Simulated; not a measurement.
# C₁₄H₃₀O₄: single points with varied inputs, part 2 of 2

Gaussian basis; the settings change from run to run. Earlier steps stand in the parts before.

## 4. HSE06/6-31++G**

This run has charge +1, multiplicity 2, atoms shaken by 0.08 Å, density fitting with def2-universal-jkfit, the search for lower states set to off.

in.yaml reads:

```yaml
crystal:
  periodic: [false, false, false]
  atoms:
    - {symbol: C, position_ang: [4.190067, 1.952358, 0.912422]}
    - {symbol: C, position_ang: [3.938514, 0.389189, 0.957959]}
    - {symbol: C, position_ang: [2.418962, 0.162024, 0.395078]}
    - {symbol: C, position_ang: [2.094482, -1.301114, 0.514199]}
    - {symbol: C, position_ang: [0.845226, -1.704017, -0.100452]}
    - {symbol: C, position_ang: [-0.412445, -1.066809, 0.647779]}
    - {symbol: C, position_ang: [-1.667071, -0.880806, -0.375849]}
    - {symbol: C, position_ang: [-2.828532, -0.265318, 0.284435]}
    - {symbol: C, position_ang: [-2.717650, 1.119450, 1.080740]}
    - {symbol: C, position_ang: [-3.834843, 1.655471, 1.570609]}
    - {symbol: O, position_ang: [-2.084509, 1.935313, 0.116484]}
    - {symbol: C, position_ang: [-1.381711, 3.060214, 0.782576]}
    - {symbol: O, position_ang: [-2.039379, -2.147519, -1.085036]}
    - {symbol: C, position_ang: [-2.598162, -1.895643, -2.407628]}
    - {symbol: O, position_ang: [0.758484, -3.086562, -0.094197]}
    - {symbol: C, position_ang: [0.944522, -3.844976, -1.410401]}
    - {symbol: O, position_ang: [2.442647, 0.436503, -0.883029]}
    - {symbol: C, position_ang: [1.489296, 1.626482, -1.350059]}
    - {symbol: H, position_ang: [5.162135, 1.951567, 1.256717]}
    - {symbol: H, position_ang: [4.249776, 2.298593, -0.084941]}
    - {symbol: H, position_ang: [3.495957, 2.564260, 1.459337]}
    - {symbol: H, position_ang: [4.668724, -0.205030, 0.534736]}
    - {symbol: H, position_ang: [3.835684, 0.134811, 2.005605]}
    - {symbol: H, position_ang: [1.695448, 0.746410, 0.876593]}
    - {symbol: H, position_ang: [2.958898, -1.958499, 0.037724]}
    - {symbol: H, position_ang: [2.032615, -1.621560, 1.770892]}
    - {symbol: H, position_ang: [0.766199, -1.393049, -1.137339]}
    - {symbol: H, position_ang: [-0.720031, -1.926138, 1.402927]}
    - {symbol: H, position_ang: [-0.270946, -0.017125, 1.115835]}
    - {symbol: H, position_ang: [-1.315847, -0.136360, -1.180460]}
    - {symbol: H, position_ang: [-3.516310, 0.092353, -0.470994]}
    - {symbol: H, position_ang: [-3.263745, -1.069297, 1.040126]}
    - {symbol: H, position_ang: [-1.948120, 0.911155, 1.870447]}
    - {symbol: H, position_ang: [-4.644087, 1.832063, 0.677043]}
    - {symbol: H, position_ang: [-3.660558, 2.791623, 2.211087]}
    - {symbol: H, position_ang: [-4.520011, 1.107776, 2.221286]}
    - {symbol: H, position_ang: [-0.710243, 3.753327, -0.028424]}
    - {symbol: H, position_ang: [-2.016959, 3.674483, 1.165958]}
    - {symbol: H, position_ang: [-0.546864, 2.807078, 1.674285]}
    - {symbol: H, position_ang: [-2.770491, -2.959063, -2.744598]}
    - {symbol: H, position_ang: [-3.695329, -1.345185, -2.257486]}
    - {symbol: H, position_ang: [-2.124764, -1.231425, -3.123033]}
    - {symbol: H, position_ang: [0.680653, -4.906730, -1.117984]}
    - {symbol: H, position_ang: [1.986563, -3.721806, -1.639120]}
    - {symbol: H, position_ang: [0.303974, -3.559480, -2.215714]}
    - {symbol: H, position_ang: [0.552314, 1.368539, -0.950233]}
    - {symbol: H, position_ang: [1.656753, 1.687115, -2.330400]}
    - {symbol: H, position_ang: [1.927002, 2.509024, -0.943755]}
basis:
  gaussian: {orbitals: "6-31++G**", fitting: {mean_field: def2-universal-jkfit}}
total_charge: 1
magnetization: {spin_polarized: true, initial_magnetization: 1}
hamiltonian: {xc: {name: HSE06}}
scf: {lower_state_search: off}
output: {forces: true}
```

Run with:

```console
dft run in.yaml --threads 2 --pin off --events-out ev --progress --plain --max-ram 22528MiB --backend cuda --devices 0, --max-vram 18GiB
```

What it wrote:

```text
Functional definition: HSE06
  name "HSE06"
  cite "Heyd, Scuseria & Ernzerhof, J. Chem. Phys. 118, 8207 (2003) doi:10.1063/1.1564060"
  cite "Krukau, Vydrov, Izmaylov & Scuseria, J. Chem. Phys. 125, 224106 (2006) doi:10.1063/1.2404663"
  cite "Heyd & Scuseria, J. Chem. Phys. 120, 7274 (2004) doi:10.1063/1.1668634"
  cite "Ernzerhof & Perdew, J. Chem. Phys. 109, 3313 (1998) doi:10.1063/1.476928"
  cite "Perdew, Burke & Ernzerhof, Phys. Rev. Lett. 77, 3865 (1996) doi:10.1103/PhysRevLett.77.3865"
  parent pbe
  parameter a = 0.25
  parameter omega = 0.11/bohr
  # The whole range is PBE's own exchange, as in plane waves. The composition of these papers is wPBEh.
  exchange = pbe_x - a*pbe_x_sr(omega) + a*exact_x_sr(omega)
  correlation = pbe_c
these checks for a lower state are left out or cut short: stability, starts, cluster_reference, orbital_swaps, neighbouring_geometries, increment
1898 factors; integrals over basis functions are off by at most 3.2e-1 eV
1898 factors; integrals over basis functions are off by at most 2.1e-7 eV
mean field evaluation 1: about -23106.3601 eV, gradient 9.5e1 eV
mean field evaluation 2: about -22919.0008 eV, gradient 1.9e2 eV
mean field evaluation 4: about -23149.6898 eV, gradient 2.8e1 eV
mean field evaluation 8: about -23153.2316 eV, gradient 2.6e0 eV
mean field evaluation 16: about -23153.2490 eV, gradient 1.0e-2 eV
mean field -23153.24901272 eV, -850.8662073817 hartree, gradient 2.8e-6 eV, S^2 0.754189; 0 other end points of the search recorded, 0 dependent functions left out
the calculation of the forces begins
reference -23153.24918612 eV, -850.8662137539 hartree; 73, 72 occupied and 449, 450 virtual orbitals, 1898 factors
Total energy: -23153.24918612 eV, -850.8662137539 hartree
Atom 0 at     4.190067     1.952358     0.912422 Å, force    -1.041128    -2.749257    -0.805402 eV/Å
Atom 1 at     3.938514     0.389189     0.957959 Å, force    -3.926649     3.374973     1.745147 eV/Å
Atom 2 at     2.418962     0.162024     0.395078 Å, force     2.230209    -1.347763     1.034019 eV/Å
Atom 3 at     2.094482    -1.301114     0.514199 Å, force     3.659771    -3.191875     4.314436 eV/Å
Atom 4 at     0.845226    -1.704017    -0.100452 Å, force    -3.490216     0.624647    -1.224615 eV/Å
Atom 5 at    -0.412445    -1.066809     0.647779 Å, force    -1.691426    -1.893618    -0.208321 eV/Å
Atom 6 at    -1.667071    -0.880806    -0.375849 Å, force     2.907777    -0.018830    -1.505819 eV/Å
Atom 7 at    -2.828532    -0.265318     0.284435 Å, force    -2.642300    -0.123144     3.244955 eV/Å
Atom 8 at    -2.717650     1.119450     1.080740 Å, force     8.047306    -5.092108    -2.170653 eV/Å
Atom 9 at    -3.834843     1.655471     1.570609 Å, force    -8.971687     6.416724     2.163973 eV/Å
Atom 10 at    -2.084509     1.935313     0.116484 Å, force     2.383522     2.546228     0.829906 eV/Å
Atom 11 at    -1.381711     3.060214     0.782576 Å, force     7.009879    -3.041168    -3.531930 eV/Å
Atom 12 at    -2.039379    -2.147519    -1.085036 Å, force     0.819371     2.750405    -0.025746 eV/Å
Atom 13 at    -2.598162    -1.895643    -2.407628 Å, force    -3.674044    -0.726693     1.973916 eV/Å
Atom 14 at     0.758484    -3.086562    -0.094197 Å, force    -0.584722    -1.360372    -1.375681 eV/Å
Atom 15 at     0.944522    -3.844976    -1.410401 Å, force    -0.248129    -0.771930     3.231761 eV/Å
Atom 16 at     2.442647     0.436503    -0.883029 Å, force    -1.467912     3.176084    -4.568406 eV/Å
Atom 17 at     1.489296     1.626482    -1.350059 Å, force     2.909038    -2.403236     4.121767 eV/Å
Atom 18 at     5.162135     1.951567     1.256717 Å, force     2.350134     0.927125     1.326827 eV/Å
Atom 19 at     4.249776     2.298593    -0.084941 Å, force    -0.060785     0.414754    -1.341071 eV/Å
Atom 20 at     3.495957     2.564260     1.459337 Å, force    -0.224577     0.040323     0.626191 eV/Å
Atom 21 at     4.668724    -0.205030     0.534736 Å, force     1.434392    -1.220486    -1.477074 eV/Å
Atom 22 at     3.835684     0.134811     2.005605 Å, force     0.148030    -0.360892     0.455214 eV/Å
Atom 23 at     1.695448     0.746410     0.876593 Å, force    -0.817438     1.151584     1.523073 eV/Å
Atom 24 at     2.958898    -1.958499     0.037724 Å, force    -1.573804     1.351995     1.086093 eV/Å
Atom 25 at     2.032615    -1.621560     1.770892 Å, force     0.426017     0.929683    -3.615690 eV/Å
Atom 26 at     0.766199    -1.393049    -1.137339 Å, force     0.368663     0.451663    -0.449321 eV/Å
Atom 27 at    -0.720031    -1.926138     1.402927 Å, force     0.509764     2.120971    -0.958705 eV/Å
Atom 28 at    -0.270946    -0.017125     1.115835 Å, force     0.112674    -1.979327    -0.524622 eV/Å
Atom 29 at    -1.315847    -0.136360    -1.180460 Å, force    -0.274336    -1.058126     0.864975 eV/Å
Atom 30 at    -3.516310     0.092353    -0.470994 Å, force    -0.805815    -0.832420    -0.488826 eV/Å
Atom 31 at    -3.263745    -1.069297     1.040126 Å, force     0.321363     1.626662    -1.702251 eV/Å
Atom 32 at    -1.948120     0.911155     1.870447 Å, force    -0.471219     0.250341    -0.033750 eV/Å
Atom 33 at    -4.644087     1.832063     0.677043 Å, force     2.002963     0.243196     1.779847 eV/Å
Atom 34 at    -3.660558     2.791623     2.211087 Å, force    -0.554807    -3.443147    -2.147130 eV/Å
Atom 35 at    -4.520011     1.107776     2.221286 Å, force     0.743256    -0.513721     0.475805 eV/Å
Atom 36 at    -0.710243     3.753327    -0.028424 Å, force    -2.052723    -2.322587     1.853667 eV/Å
Atom 37 at    -2.016959     3.674483     1.165958 Å, force    -4.329288     4.041489     2.616451 eV/Å
Atom 38 at    -0.546864     2.807078     1.674285 Å, force    -2.261547    -0.102404    -2.311284 eV/Å
Atom 39 at    -2.770491    -2.959063    -2.744598 Å, force     0.076960     1.378412    -0.253825 eV/Å
Atom 40 at    -3.695329    -1.345185    -2.257486 Å, force     2.444892    -1.569523    -0.348509 eV/Å
Atom 41 at    -2.124764    -1.231425    -3.123033 Å, force     1.075376    -0.068972     0.131257 eV/Å
Atom 42 at     0.680653    -4.906730    -1.117984 Å, force     0.571164     1.232199    -0.299319 eV/Å
Atom 43 at     1.986563    -3.721806    -1.639120 Å, force     0.630113    -0.172293    -0.383655 eV/Å
Atom 44 at     0.303974    -3.559480    -2.215714 Å, force    -0.653733     0.875208    -0.306639 eV/Å
Atom 45 at     0.552314     1.368539    -0.950233 Å, force    -1.538565    -0.059916     0.091289 eV/Å
Atom 46 at     1.656753     1.687115    -2.330400 Å, force     0.019732    -0.288370    -4.309465 eV/Å
Atom 47 at     1.927002     2.509024    -0.943755 Å, force     0.154487     0.787513     0.877137 eV/Å
Dipole moment:     0.839531     0.192014    -0.201479 e Å
Checks for a lower state left out: stability, starts, cluster_reference, orbital_swaps, neighbouring_geometries, increment
```

Run time: 8.5 s. Hardware: 1 × H100 (card shared with other runs) with 2 threads of AMD EPYC 7R13, shared host; peak host memory 1.3 GiB.

Largest force 11.240 eV/Å, ⟨S²⟩ 0.754.

## 5. HF/def2-TZVP

Options: density fitting with def2-universal-jkfit.

in.yaml reads:

```yaml
crystal:
  periodic: [false, false, false]
  atoms:
    - {symbol: C, position_ang: [4.235792, 1.907562, 0.868546]}
    - {symbol: C, position_ang: [3.827351, 0.439081, 0.971651]}
    - {symbol: C, position_ang: [2.446362, 0.133043, 0.377475]}
    - {symbol: C, position_ang: [2.081895, -1.349799, 0.509909]}
    - {symbol: C, position_ang: [0.746838, -1.752851, -0.132892]}
    - {symbol: C, position_ang: [-0.481584, -1.142321, 0.553535]}
    - {symbol: C, position_ang: [-1.628713, -0.841038, -0.408341]}
    - {symbol: C, position_ang: [-2.857033, -0.229839, 0.285527]}
    - {symbol: C, position_ang: [-2.590357, 1.075511, 1.038813]}
    - {symbol: C, position_ang: [-3.884245, 1.703718, 1.561365]}
    - {symbol: O, position_ang: [-1.892404, 1.943717, 0.140730]}
    - {symbol: C, position_ang: [-1.282432, 3.055865, 0.750393]}
    - {symbol: O, position_ang: [-1.969196, -2.055947, -1.075154]}
    - {symbol: C, position_ang: [-2.635044, -1.884135, -2.301666]}
    - {symbol: O, position_ang: [0.619321, -3.174944, -0.089520]}
    - {symbol: C, position_ang: [0.927258, -3.818809, -1.299026]}
    - {symbol: O, position_ang: [2.425659, 0.494600, -1.010764]}
    - {symbol: C, position_ang: [1.571415, 1.567721, -1.339307]}
    - {symbol: H, position_ang: [5.242447, 2.080408, 1.298980]}
    - {symbol: H, position_ang: [4.263028, 2.229974, -0.191493]}
    - {symbol: H, position_ang: [3.524427, 2.569107, 1.406907]}
    - {symbol: H, position_ang: [4.572444, -0.197149, 0.445999]}
    - {symbol: H, position_ang: [3.830373, 0.108549, 2.033162]}
    - {symbol: H, position_ang: [1.688854, 0.748029, 0.922657]}
    - {symbol: H, position_ang: [2.884492, -1.949500, 0.028779]}
    - {symbol: H, position_ang: [2.070275, -1.635951, 1.583658]}
    - {symbol: H, position_ang: [0.772879, -1.409524, -1.192918]}
    - {symbol: H, position_ang: [-0.818394, -1.852420, 1.338651]}
    - {symbol: H, position_ang: [-0.205148, -0.196793, 1.061822]}
    - {symbol: H, position_ang: [-1.261692, -0.104101, -1.164544]}
    - {symbol: H, position_ang: [-3.643287, -0.035628, -0.475249]}
    - {symbol: H, position_ang: [-3.273022, -0.976342, 0.994743]}
    - {symbol: H, position_ang: [-1.922917, 0.862704, 1.912919]}
    - {symbol: H, position_ang: [-4.554922, 1.960152, 0.715968]}
    - {symbol: H, position_ang: [-3.693648, 2.625526, 2.146052]}
    - {symbol: H, position_ang: [-4.417187, 0.994620, 2.225883]}
    - {symbol: H, position_ang: [-0.690367, 3.578286, -0.026763]}
    - {symbol: H, position_ang: [-2.016039, 3.782683, 1.172659]}
    - {symbol: H, position_ang: [-0.589475, 2.753020, 1.574751]}
    - {symbol: H, position_ang: [-2.761795, -2.887947, -2.753687]}
    - {symbol: H, position_ang: [-3.648252, -1.425617, -2.195983]}
    - {symbol: H, position_ang: [-2.050175, -1.247162, -3.010763]}
    - {symbol: H, position_ang: [0.812804, -4.909314, -1.134540]}
    - {symbol: H, position_ang: [1.976272, -3.630662, -1.641001]}
    - {symbol: H, position_ang: [0.234602, -3.512972, -2.120584]}
    - {symbol: H, position_ang: [0.508697, 1.376976, -1.056717]}
    - {symbol: H, position_ang: [1.619686, 1.701820, -2.438758]}
    - {symbol: H, position_ang: [1.884146, 2.528084, -0.861883]}
basis:
  gaussian: {orbitals: def2-TZVP, fitting: {mean_field: def2-universal-jkfit}}
hamiltonian: {xc: {name: HF}}
output: {forces: true}
```

Launched as before.

What it wrote (excerpt; [...] marks lines left out):

```text
Functional definition: HF
  name "HF"
  cite "Fock, Z. Phys. 61, 126 (1930) doi:10.1007/BF01340294"
  parent pbe
[...]
1898 factors; integrals over basis functions are off by at most 8.7e-1 eV
[...]
mean field -23056.55837958 eV, -847.3128921530 hartree, gradient 4.6e-5 eV, S^2 0.000000; 0 other end points of the search recorded, 0 dependent functions left out
[...]
reference -23056.55837958 eV, -847.3128921530 hartree; 73, 73 occupied and 665, 665 virtual orbitals, 1898 factors
Total energy: -23056.55837958 eV, -847.3128921530 hartree
Atom 0 at     4.235792     1.907562     0.868546 Å, force     0.176877     0.684205    -0.132029 eV/Å
Atom 1 at     3.827351     0.439081     0.971651 Å, force     0.339977    -0.739711     0.188875 eV/Å
Atom 2 at     2.446362     0.133043     0.377475 Å, force    -0.444130     0.523411    -0.106686 eV/Å
[...]
Atom 38 at    -0.589475     2.753020     1.574751 Å, force    -0.639368     0.179826    -0.753687 eV/Å
Atom 39 at    -2.761795    -2.887947    -2.753687 Å, force     0.122941     0.823527     0.392653 eV/Å
Atom 40 at    -3.648252    -1.425617    -2.195983 Å, force     0.949004    -0.452509     0.007129 eV/Å
Atom 41 at    -2.050175    -1.247162    -3.010763 Å, force    -0.435464    -0.576815     0.691811 eV/Å
Atom 42 at     0.812804    -4.909314    -1.134540 Å, force     0.090197     0.909422    -0.108178 eV/Å
Atom 43 at     1.976272    -3.630662    -1.641001 Å, force    -0.935716    -0.087079     0.419732 eV/Å
Atom 44 at     0.234602    -3.512972    -2.120584 Å, force     0.611849    -0.231968     0.838199 eV/Å
Atom 45 at     0.508697     1.376976    -1.056717 Å, force     1.090609     0.089517    -0.243901 eV/Å
Atom 46 at     1.619686     1.701820    -2.438758 Å, force    -0.017693    -0.132894     0.902759 eV/Å
Atom 47 at     1.884146     2.528084    -0.861883 Å, force    -0.191290    -0.936135    -0.376249 eV/Å
Dipole moment:    -0.217933     0.580868     0.156727 e Å
```

Run time: 3.8 s. Hardware: 1 × H100 (card shared with other runs) with 2 threads of AMD EPYC 7R13, shared host; peak host memory 1.3 GiB.

Largest force 1.249 eV/Å, dipole 3.07 D.

## 6. The runs in one table

```
          level  charge  multiplicity  geometry  functions  energy (eV)   time
LC-wPBE/cc-pVDZ       0             1   relaxed        402   -23182.066  6.5 s
   PBEsol/6-31G       0             1   relaxed        222   -23065.754   11 s
HSE06/6-31++G**       1             2    shaken        522   -23153.249  8.5 s
   HF/def2-TZVP       0             1   relaxed        738   -23056.558  3.8 s
```

## 7. What came out

This closing draws on all 2 parts.

| quantity | value |
| --- | --- |
| runs | 4 |
| quickest | HF/def2-TZVP, 3.8 s |
| slowest | PBEsol/6-31G, 11 s |
| spread of total energies, same state and geometry | 125.5 eV |
| dipole, same state and geometry | 2.81 to 3.07 D |

What this shows: PBEsol/6-31G took 3 times as long as HF/def2-TZVP. The jobs differ in tasks and options as well as level. The totals spread over 126 eV; they can't be compared across methods or bases. At the PBE-D4/def2-SVP geometry and in the same state, the sound runs without point charges leave forces up to 1.25 eV/Å (HF/def2-TZVP).
